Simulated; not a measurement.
## Molecular dynamics of SiW$_{12}$C$_{12}$Cl$_{2}$

Input file:

```yaml
accuracy: low
crystal:
  lattice:
    - [5.8016, 0.0, 0.0]
    - [-2.9008, 5.024333, 0.0]
    - [0.0, 0.0, 20.07375]
  atoms:
    - { symbol: W, position: [0.0, 0.0, 0.0498163] }
    - { symbol: C, position: [0.3333333, 0.1666667, 0.1202939] }
    - { symbol: W, position: [-0.00036598, 0.00079383, 0.19116414] }
    - { symbol: C, position: [0.33195688, 0.16396659, 0.2575919] }
    - { symbol: W, position: [-0.00095308, -0.00074286, 0.33506802] }
    - { symbol: C, position: [0.33606686, 0.17217178, 0.38795279] }
    - { symbol: W, position: [0.0, 0.5, 0.0498163] }
    - { symbol: C, position: [0.3333333, 0.6666667, 0.1202939] }
    - { symbol: W, position: [-2.52e-06, 0.50004234, 0.19172944] }
    - { symbol: C, position: [0.33241249, 0.6659903, 0.25915786] }
    - { symbol: W, position: [0.00353463, 0.50714626, 0.33701622] }
    - { symbol: C, position: [0.34338355, 0.66914718, 0.39654074] }
    - { symbol: W, position: [0.5, 0.0, 0.0498163] }
    - { symbol: C, position: [0.8333333, 0.1666667, 0.1202939] }
    - { symbol: W, position: [0.50111587, 0.00079174, 0.19116271] }
    - { symbol: C, position: [0.83424422, 0.16851291, 0.25918504] }
    - { symbol: W, position: [0.50013826, -0.00076404, 0.33506313] }
    - { symbol: C, position: [0.83657274, 0.17323705, 0.38986617] }
    - { symbol: W, position: [0.5, 0.5, 0.0498163] }
    - { symbol: C, position: [0.8333333, 0.6666667, 0.1202939] }
    - { symbol: W, position: [0.49986711, 0.49977133, 0.19076412] }
    - { symbol: C, position: [0.83356074, 0.66602603, 0.25915981] }
    - { symbol: W, position: [0.49902462, 0.49812274, 0.33127351] }
    - { symbol: C, position: [0.82570298, 0.66918362, 0.39655593] }
    - { symbol: Si, position: [0.58186087, 0.66388507, 0.4586148] }
    - { symbol: Cl, position: [0.73476277, 0.97037718, 0.52584088] }
    - { symbol: Cl, position: [0.41977022, 0.33953707, 0.52046079] }
basis:
  ecutwfc: 500.0
kpoints:
  mp_grid: { grid: [2, 2, 1] }
hamiltonian:
  xc: r2scan
  pseudopotentials: { kind: paw, paw: { folder: soft_1 } }
scf:
  occupations: { method: fermi_dirac, width: 0.15 }
  lower_state_search: "off"
md:
  timestep: 1
  n_steps: 60
  ensemble: nvt_langevin
  temperature: 1200.0
  initial_velocities: maxwell_boltzmann
  seed: 261683
  friction: 0.01
  constraints: [{ sites: [0, 1, 6, 7, 12, 13, 18, 19] }]
```

Launched with:

```bash
$ dft run input.yaml --threads 4 --pin off --max-ram 10240MiB --backend cpu --events-out ev --progress --plain --runs-dir out
```

It starts from a relaxed structure.

Output, in part (one step line in 2):

```
md step     0: t =     0.00 fs  T =  1200.0 K  F+E_penalty+E_count = -130597.60259540 eV  E_kin = 2.947128 eV  (12 SCF iters)
md step     2: t =     2.00 fs  T =  1097.6 K  F+E_penalty+E_count = -130597.53363989 eV  E_kin = 2.695665 eV  (8 SCF iters)
md step     4: t =     4.00 fs  T =  1129.2 K  F+E_penalty+E_count = -130597.34115436 eV  E_kin = 2.773220 eV  (8 SCF iters)
md step     6: t =     6.00 fs  T =  1027.8 K  F+E_penalty+E_count = -130597.06991237 eV  E_kin = 2.524107 eV  (6 SCF iters)
md step     8: t =     8.00 fs  T =   762.3 K  F+E_penalty+E_count = -130596.78486033 eV  E_kin = 1.872169 eV  (6 SCF iters)
md step    10: t =    10.00 fs  T =   685.6 K  F+E_penalty+E_count = -130596.53621232 eV  E_kin = 1.683751 eV  (7 SCF iters)
md step    12: t =    12.00 fs  T =   550.3 K  F+E_penalty+E_count = -130596.35605910 eV  E_kin = 1.351426 eV  (6 SCF iters)
md step    14: t =    14.00 fs  T =   508.0 K  F+E_penalty+E_count = -130596.24930259 eV  E_kin = 1.247587 eV  (6 SCF iters)
md step    16: t =    16.00 fs  T =   456.6 K  F+E_penalty+E_count = -130596.22955584 eV  E_kin = 1.121298 eV  (5 SCF iters)
md step    18: t =    18.00 fs  T =   498.5 K  F+E_penalty+E_count = -130596.25873818 eV  E_kin = 1.224304 eV  (6 SCF iters)
md step    20: t =    20.00 fs  T =   534.8 K  F+E_penalty+E_count = -130596.31783791 eV  E_kin = 1.313523 eV  (7 SCF iters)
md step    22: t =    22.00 fs  T =   578.5 K  F+E_penalty+E_count = -130596.36446079 eV  E_kin = 1.420653 eV  (6 SCF iters)
md step    24: t =    24.00 fs  T =   567.7 K  F+E_penalty+E_count = -130596.35797763 eV  E_kin = 1.394266 eV  (6 SCF iters)
md step    26: t =    26.00 fs  T =   600.7 K  F+E_penalty+E_count = -130596.32785046 eV  E_kin = 1.475184 eV  (6 SCF iters)
md step    28: t =    28.00 fs  T =   597.8 K  F+E_penalty+E_count = -130596.27292207 eV  E_kin = 1.468158 eV  (6 SCF iters)
md step    30: t =    30.00 fs  T =   587.5 K  F+E_penalty+E_count = -130596.19645519 eV  E_kin = 1.442936 eV  (7 SCF iters)
md step    32: t =    32.00 fs  T =   611.2 K  F+E_penalty+E_count = -130596.12761404 eV  E_kin = 1.500952 eV  (6 SCF iters)
md step    34: t =    34.00 fs  T =   617.1 K  F+E_penalty+E_count = -130596.11336087 eV  E_kin = 1.515518 eV  (6 SCF iters)
md step    36: t =    36.00 fs  T =   629.3 K  F+E_penalty+E_count = -130596.13349768 eV  E_kin = 1.545494 eV  (6 SCF iters)
md step    38: t =    38.00 fs  T =   683.4 K  F+E_penalty+E_count = -130596.16316630 eV  E_kin = 1.678455 eV  (6 SCF iters)
md step    40: t =    40.00 fs  T =   615.9 K  F+E_penalty+E_count = -130596.17308599 eV  E_kin = 1.512550 eV  (8 SCF iters)
md step    42: t =    42.00 fs  T =   688.5 K  F+E_penalty+E_count = -130596.16844654 eV  E_kin = 1.690850 eV  (6 SCF iters)
md step    44: t =    44.00 fs  T =   669.9 K  F+E_penalty+E_count = -130596.13383791 eV  E_kin = 1.645224 eV  (6 SCF iters)
md step    46: t =    46.00 fs  T =   641.4 K  F+E_penalty+E_count = -130596.06395664 eV  E_kin = 1.575300 eV  (6 SCF iters)
md step    48: t =    48.00 fs  T =   518.9 K  F+E_penalty+E_count = -130595.98688743 eV  E_kin = 1.274316 eV  (6 SCF iters)
md step    50: t =    50.00 fs  T =   532.9 K  F+E_penalty+E_count = -130595.95492546 eV  E_kin = 1.308768 eV  (7 SCF iters)
md step    52: t =    52.00 fs  T =   512.3 K  F+E_penalty+E_count = -130595.98226150 eV  E_kin = 1.258251 eV  (6 SCF iters)
md step    54: t =    54.00 fs  T =   557.7 K  F+E_penalty+E_count = -130596.07864025 eV  E_kin = 1.369776 eV  (6 SCF iters)
md step    56: t =    56.00 fs  T =   656.5 K  F+E_penalty+E_count = -130596.17607738 eV  E_kin = 1.612376 eV  (5 SCF iters)
md step    58: t =    58.00 fs  T =   657.0 K  F+E_penalty+E_count = -130596.23533776 eV  E_kin = 1.613653 eV  (6 SCF iters)
md step    60: t =    60.00 fs  T =   727.6 K  F+E_penalty+E_count = -130596.23683586 eV  E_kin = 1.786966 eV  (8 SCF iters)
```

The run went to its last step. The mean temperature of the second half is 49 % below the set value. A run of 0.06 ps of so small a system gives no equilibrium averages. Limits of this set-up: coarse k mesh, thin slab, slab without dipole correction, low accuracy level.

Mean squared displacements from the first frame to the last: W 0.01 Å², C 0.01 Å², Si 0.01 Å², Cl 0.10 Å².

Last frame:

```xyz
27
Lattice="5.8016 0.0000 0.0000 -2.9008 5.0243 0.0000 0.0000 0.0000 20.0738" Properties=species:S:1:pos:R:3
W 0.000 0.000 1.000
C 1.450 0.837 2.415
W -0.009 -0.027 3.808
C 1.421 0.857 5.197
W -0.148 0.040 6.721
C 1.282 0.836 7.831
W -1.450 2.512 1.000
C 0.000 3.350 2.415
W -1.420 2.505 3.782
C -0.134 3.384 5.168
W -1.497 2.616 6.693
C 0.049 3.397 8.040
W 2.901 0.000 1.000
C 4.351 0.837 2.415
W 2.906 -0.040 3.796
C 4.302 0.896 5.115
W 2.827 0.025 6.763
C 4.342 1.018 7.838
W 1.450 2.512 1.000
C 2.901 3.350 2.415
W 1.570 2.502 3.815
C 2.939 3.312 5.202
W 1.413 2.571 6.652
C 2.774 3.330 7.866
Si 1.469 3.439 9.225
Cl 1.617 4.949 10.595
Cl 1.839 1.780 10.408
```

The run took 10 min on 4 threads of AMD EPYC 7B13 (Zen 3), on a shared host, peak memory 2.9 GiB.
